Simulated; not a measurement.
# PIr2: stress in a strained cell

Aim: deform PIr2 (zz strain of -1 %) and compute stress, forces and field gradients with LAPW, PAW and all-electron datasets made for the crystal.

Computed with an electronic-structure code (DFT LDA, scalar-relativistic, unless a step's input says otherwise).

**1. The structure to begin with**

The structure is cubic, space group Fm-3m (No. 225). The conventional cell has a = 5.535 Å, b = 5.535 Å, c = 5.535 Å, α = 90.00°, β = 90.00°, γ = 90.00°. P (site symmetry m-3m) has 8 Ir at 2.40 Å in its first shell of neighbours. Around Ir (site symmetry -43m) lie 4 P at 2.40 Å.

Structure file:

```cif
data_structure
_symmetry_space_group_name_H-M 'P 1'
_symmetry_Int_Tables_number 1
_cell_length_a 3.9138
_cell_length_b 3.9138
_cell_length_c 3.9138
_cell_angle_alpha 60.000
_cell_angle_beta 60.000
_cell_angle_gamma 60.000
_cell_volume 42.39
loop_
_atom_site_label
_atom_site_type_symbol
_atom_site_fract_x
_atom_site_fract_y
_atom_site_fract_z
_atom_site_occupancy
P1 P 0.00000 0.00000 0.00000 1
Ir1 Ir 0.25000 0.25000 0.25000 1
Ir2 Ir 0.75000 0.75000 0.75000 1
```

Atoms are numbered in the order of the input: P1, Ir2, Ir3.

**2. The deformed structure**

Space group Fm-3m before, I4/mmm after.

**3. Full-potential LAPW**

The input, input.yaml:

```yaml
crystal:
  lattice:
    - [0.0, 2.7675, 2.739825]
    - [2.7675, 0.0, 2.739825]
    - [2.7675, 2.7675, 0.0]
  atoms:
    - { symbol: P, position: [0.0, 0.0, 0.0] }
    - { symbol: Ir, position: [0.25, 0.25, 0.25] }
    - { symbol: Ir, position: [0.75, 0.75, 0.75] }
kpoints:
  mp_grid: { grid: [11, 11, 11] }
  band_path:
    path:
      - [0.0, 0.0, 0.0]
      - [0.0, 0.5, 0.5]
      - [0.25, 0.75, 0.5]
      - [0.0, 0.5, 0.0]
      - [0.0, 0.0, 0.0]
      - [0.5, 0.5, 0.0]
      - [0.3775380063, 0.6224619937, 0.0]
      - [-0.3775380063, 0.3775380063, 0.0]
      - [0.0, 0.0, 0.0]
    npoints: 5
scf:
  occupations: { method: fermi_dirac, width: 0.05 }
hamiltonian:
  xc: lda
  pseudopotentials: { kind: all_electron, lapw: { basis_error: 0.001 } }
output:
  forces: true
  stress: true
  eigenvalues: true
```

Launch:

```
$ dft run input.yaml --threads 1 --pin off --max-ram 4096MiB --backend cpu --events-out ev --progress --plain --runs-dir out
```

Standard output, cut to the lines that bear on the results:

```text
LAPW: plane waves up to 8.732 Å⁻¹, error target 1.0e-3 eV per atom; small_component_spin mean_spin; P in spheres of 1.046 Å, 13 of its electrons in bands, Dirac shells []; Ir in spheres of 1.343 Å, 41 of its electrons in bands, Dirac shells []
[...]
Pseudopotentials: kind: all_electron
Pseudopotential: P, LAPW, valence charge 13, Koelling and Harmon's equation, gaussian nucleus
Pseudopotential: Ir, LAPW, valence charge 41, Koelling and Harmon's equation, gaussian nucleus
Functional definition: SPW92
[...]
Crystal: 3 atoms, lattice volume = 41.969 Å³
Basis set: ecut = 290.48378774754804 eV, 475 PW (Γ), exchange–correlation at level 2
Bands: 57, of which v1, the nominal top of the filled ones, is band 48 counted from 1 (47 counted from 0)
Symmetry: 16 space group operations
Space group: I4/mmm (ITA 139), of the structure as read, at distance tolerance 3.5e-5 Å
k-points: 126 of 1331
[...]
SCF iter   1: F=—  HF=-978789.348560 eV  |F-HF|=—  |Δ(HF+E_count)|=         —  Δρ=2.87e-2  dr2=2.64e-1  ethr=2.77e-4  ⟨swp⟩=2.8  Hψ=45361  notcnv=0
[...]
the basis was enlarged: its passes take 758.7 KiB over the memory plan, 1 of 1 planned eigensolver slots
[...]
SCF iter  10: F=-978789.154620 eV  HF=-978789.154620 eV  |F-HF|=8.73e-9  |Δ(HF+E_count)|=   4.31e-9  Δρ=9.07e-6  dr2=2.59e-8  ethr=1.77e-10  ⟨swp⟩=2.4  Hψ=20658  notcnv=0
[...]
NSCF: frozen V_eff on 41 k-points
SCF converged after 10 iterations
Free energy (F): -978789.154620 eV
[...]
E sigma→0 (E₀):  -978789.151796 eV
Entropy (-TS):   -0.005647 eV (-1.882 meV/atom)
Fermi energy:    25.368695 eV
[...]
--- Forces (eV/Å), atoms counted from 1 ---
  atom   1  P     -0.00000000     0.00000000     0.00000000
  atom   2  Ir     0.00000000     0.00000000     0.00000000
  atom   3  Ir     0.00000000     0.00000000    -0.00000000
[...]
--- Stress (GPa, compression-positive) ---
       -3.417040      -0.000000       0.000000
       -0.000000      -3.417040       0.000000
        0.000000       0.000000       1.643525
  P = ⅓ Tr σ = -1.7302 GPa (-17.302 kbar)
--- Band table (eV; the first three rows and the last of 126) ---
[...]
```

Run time: 56 s. Hardware: 1 thread of Intel Xeon 6975P-C (Granite Rapids), shared host; peak memory 0.9 GiB.

Read from it: pressure -1.73 GPa; no gap.

**4. PAW on the default files**

The input, input.yaml:

```yaml
crystal:
  lattice:
    - [0.0, 2.7675, 2.739825]
    - [2.7675, 0.0, 2.739825]
    - [2.7675, 2.7675, 0.0]
  atoms:
    - { symbol: P, position: [0.0, 0.0, 0.0] }
    - { symbol: Ir, position: [0.25, 0.25, 0.25] }
    - { symbol: Ir, position: [0.75, 0.75, 0.75] }
kpoints:
  mp_grid: { grid: [11, 11, 11] }
scf:
  occupations: { method: fermi_dirac, width: 0.05 }
hamiltonian:
  xc: lda
  pseudopotentials: { kind: paw }
output:
  forces: true
  stress: true
  eigenvalues: true
  efg: { contact_densities: true }
  write_density: true
  write_potential: true
  elf: true
  volumetric_format: npy
```

Launch:

```
$ dft run input.yaml --threads 1 --pin off --max-ram 4096MiB --backend cpu --events-out ev --progress --plain --runs-dir out
```

Standard output, cut to the lines that bear on the results:

```text
Ir: output.efg is read without spin–orbit coupling, which moves field gradients at and beside such atoms by some per cent and up to a factor of two; PAW files take it under magnetization.noncollinear and magnetization.spin_orbit
[...]
Pseudopotentials: kind: paw
Pseudopotential: P, paw, valence charge 5, recommended cutoff 420 eV (normal)
Pseudopotential: Ir, paw, valence charge 17, recommended cutoff 420 eV (normal)
[... 1 set-up line as earlier in the session ...]
[...]
Crystal: 3 atoms, lattice volume = 41.969 Å³
Basis set: ecut = 420 eV, 869 PW (Γ)
Bands: 24, of which v1, the nominal top of the filled ones, is band 20 counted from 1 (19 counted from 0)
[... 2 set-up lines as earlier in the session ...]
k-points: 126 of 1331
[...]
  atom   2  Ir    -0.00000000     0.00000000     0.00000000
  atom   3  Ir     0.00000000     0.00000000    -0.00000000
[...]
--- Stress (GPa, compression-positive) ---
       -3.486243      -0.000000       0.000000
       -0.000000      -3.486243       0.000000
        0.000000       0.000000       1.580949
  P = ⅓ Tr σ = -1.7972 GPa (-17.972 kbar)
--- PAW observables at the nuclei: V_zz in 10²¹ V/m², potentials from the cell's mean, atoms counted from 1 ---
  atom   1  P  V_zz =    -0.082007   η = 0.0000   by run symmetry: allowed
            electrostatic potential = -1508.778141 V   contact ρ = 15873.640993 e/Å³
  atom   2  Ir V_zz =    -2.818838   η = 0.0000   by run symmetry: allowed
            electrostatic potential = -15792.832321 V   contact ρ = 11123677.426806 e/Å³
  atom   3  Ir V_zz =    -2.818838   η = 0.0000   by run symmetry: allowed
            electrostatic potential = -15792.832321 V   contact ρ = 11123677.426806 e/Å³
--- Band table (eV; the first three rows and the last of 126) ---
[... band rows left out ...]
[...]
```

It took 4.9 s on 1 thread of Intel Xeon 6975P-C (Granite Rapids), shared host; peak memory 0.5 GiB.

Result: pressure -1.80 GPa; no gap; Vzz P1 -0.08 (η = 0.00), Ir2 -2.82 (η = 0.00) (10²¹ V/m²).

The fields are shown in the conventional cell of this run's space group, carried over from its grid by interpolation.

Density in a lattice plane of the grid's cell (edges 3.91 and 5.48 Å, at 0.000 of the third edge), which holds P and Ir.

Values in e/Å³, 12 rows by 8 columns:
```
0.45 0.70 0.62 0.85 1.27 0.85 0.62 0.70
0.51 0.51 0.79 3.92 6.83 3.92 0.79 0.51
0.22 0.28 0.90 6.56 8.95 6.56 0.90 0.28
0.11 0.16 0.56 3.86 6.83 3.86 0.56 0.16
0.06 0.09 0.24 0.74 1.27 0.74 0.24 0.09
0.04 0.06 0.15 0.32 0.43 0.32 0.15 0.06
0.06 0.09 0.24 0.74 1.27 0.74 0.24 0.09
0.11 0.16 0.56 3.86 6.83 3.86 0.56 0.16
0.22 0.28 0.90 6.56 8.95 6.56 0.90 0.28
0.51 0.51 0.79 3.92 6.83 3.92 0.79 0.51
0.45 0.70 0.62 0.85 1.27 0.85 0.62 0.70
0.03 0.52 0.57 0.42 0.43 0.42 0.57 0.52
```
Columns run along the first of these edges and rows up along the second, over one cell in 8 and 12 even steps from the bottom left corner. Atoms in the plane (fractional): P at (0.00, 0.00), Ir at (0.50, 0.75), Ir at (0.50, 0.25).

ELF in the same plane.

Values, 12 rows by 8 columns:
```
0.16 0.60 0.56 0.33 0.33 0.33 0.56 0.60
0.55 0.56 0.38 0.62 0.62 0.62 0.38 0.56
0.25 0.27 0.33 0.66 0.28 0.66 0.33 0.27
0.11 0.18 0.31 0.64 0.62 0.64 0.31 0.18
0.05 0.11 0.24 0.31 0.33 0.31 0.24 0.11
0.03 0.06 0.19 0.31 0.36 0.31 0.19 0.06
0.05 0.11 0.24 0.31 0.33 0.31 0.24 0.11
0.11 0.18 0.31 0.64 0.62 0.64 0.31 0.18
0.25 0.27 0.33 0.66 0.28 0.66 0.33 0.27
0.55 0.56 0.38 0.62 0.62 0.62 0.38 0.56
0.16 0.60 0.56 0.33 0.33 0.33 0.56 0.60
0.01 0.27 0.63 0.37 0.35 0.37 0.63 0.27
```
Columns run along the first of these edges and rows up along the second, over one cell in 8 and 12 even steps from the bottom left corner. Atoms in the plane (fractional): P at (0.00, 0.00), Ir at (0.50, 0.75), Ir at (0.50, 0.25).

Both are smooth fields of the valence electrons: close to the nuclei they are not physical.

Outside the cores ELF peaks at 0.73 on the P–Ir line, 0.8 Å from P.

**5. Datasets made for this crystal**

Edit input.yaml of step 4 so:

```diff
@@ -15,3 +15,3 @@
   xc: lda
-  pseudopotentials: { kind: paw }
+  pseudopotentials: { kind: all_electron, datasets: crystal }
 output:
@@ -21,5 +21 @@
   efg: { contact_densities: true }
-  write_density: true
-  write_potential: true
-  elf: true
-  volumetric_format: npy
```

Launch:

```
$ dft run input.yaml --threads 1 --pin off --max-ram 4096MiB --backend cpu --events-out ev --progress --plain --runs-dir out
```

Standard output, cut to the lines that bear on the results:

```text
[...]
band count auto-derived: 25 (N_el = 39.0; filled up to band 20; 24 by the electrons, moments and atoms)
Ir: output.efg is read without spin–orbit coupling, which moves field gradients at and beside such atoms by some per cent and up to a factor of two; PAW files take it under magnetization.noncollinear and magnetization.spin_orbit
[...]
[... 1 set-up line as earlier in the session ...]
Pseudopotential: P, paw, valence charge 13, recommended cutoff 280 eV (normal), Koelling and Harmon's equation, gaussian nucleus
Pseudopotential: Ir, paw, valence charge 17, recommended cutoff 280 eV (normal), Koelling and Harmon's equation, gaussian nucleus
[... 1 set-up line as earlier in the session ...]
[...]
Crystal: 3 atoms, lattice volume = 41.969 Å³
Basis set: ecut = 280 eV, 459 PW (Γ)
Bands: 25, of which v1, the nominal top of the filled ones, is band 20 counted from 1 (19 counted from 0)
[... 1 set-up line as earlier in the session ...]
[...]
  atom   3  Ir     0.00000000    -0.00000000    -0.00000000
[...]
--- Stress (GPa, compression-positive) ---
       -3.419821      -0.000000       0.000000
       -0.000000      -3.419821       0.000000
        0.000000       0.000000       1.641003
  P = ⅓ Tr σ = -1.7329 GPa (-17.329 kbar)
  It holds what live shells' own plane waves past their cutoff add
--- PAW observables at the nuclei: V_zz in 10²¹ V/m², potentials from the cell's mean, atoms counted from 1 ---
  atom   1  P  V_zz =    -0.084355   η = 0.0000   by run symmetry: allowed
            electrostatic potential = -1505.840364 V   contact ρ = 15886.335559 e/Å³
  atom   2  Ir V_zz =    -2.792643   η = 0.0000   by run symmetry: allowed
            electrostatic potential = -15786.296726 V   contact ρ = 11117101.272426 e/Å³
  atom   3  Ir V_zz =    -2.792643   η = 0.0000   by run symmetry: allowed
            electrostatic potential = -15786.296726 V   contact ρ = 11117101.272426 e/Å³
--- Band table (eV; the first three rows and the last of 126) ---
[... band rows left out ...]
[...]
```

Run time: 19 s. Hardware: 1 thread of Intel Xeon 6975P-C (Granite Rapids), shared host; peak memory 0.86 GiB.

Result: pressure -1.73 GPa; no gap; Vzz P1 -0.08 (η = 0.00), Ir2 -2.79 (η = 0.00) (10²¹ V/m²).

**6. Side by side**

Stress (GPa, compression positive):

| method | xx | yy | zz | yz | xz | xy |
| --- | --- | --- | --- | --- | --- | --- |
| LAPW | -3.42 | -3.42 | 1.64 | 0.00 | 0.00 | 0.00 |
| PAW | -3.49 | -3.49 | 1.58 | 0.00 | 0.00 | 0.00 |
| crystal datasets | -3.42 | -3.42 | 1.64 | 0.00 | 0.00 | 0.00 |

| method | pressure (GPa) | Vzz P1 (10²¹ V/m²) | Vzz Ir2 (10²¹ V/m²) | SCF cycles, by the record's count |
| --- | --- | --- | --- | --- |
| LAPW | -1.73 | – | – | 10 |
| PAW | -1.80 | -0.08 | -2.82 | 6 |
| crystal datasets | -1.73 | -0.08 | -2.79 | 10 |

**7. Results**

```
                                 quantity                                              value
                                 pressure  LAPW -1.73, PAW -1.80, crystal datasets -1.73 GPa
largest shear or deviatoric stress (LAPW)                                           3.37 GPa
```

**Reading.** The largest part of the stress beyond the pressure is 3.37 GPa in size, in the zz component; the atoms are carried along and not relaxed. No run of the undeformed cell stands beside it, so pressure and stress hold what the given cell had before the change, as far as its symmetry allows. PAW: stress within 0.07 GPa of LAPW. Crystal datasets: stress within 0.01 GPa of LAPW. Spin-orbit coupling is left out, though the cell holds Ir; in elements this heavy it can shift bands and gaps by tenths of an eV.
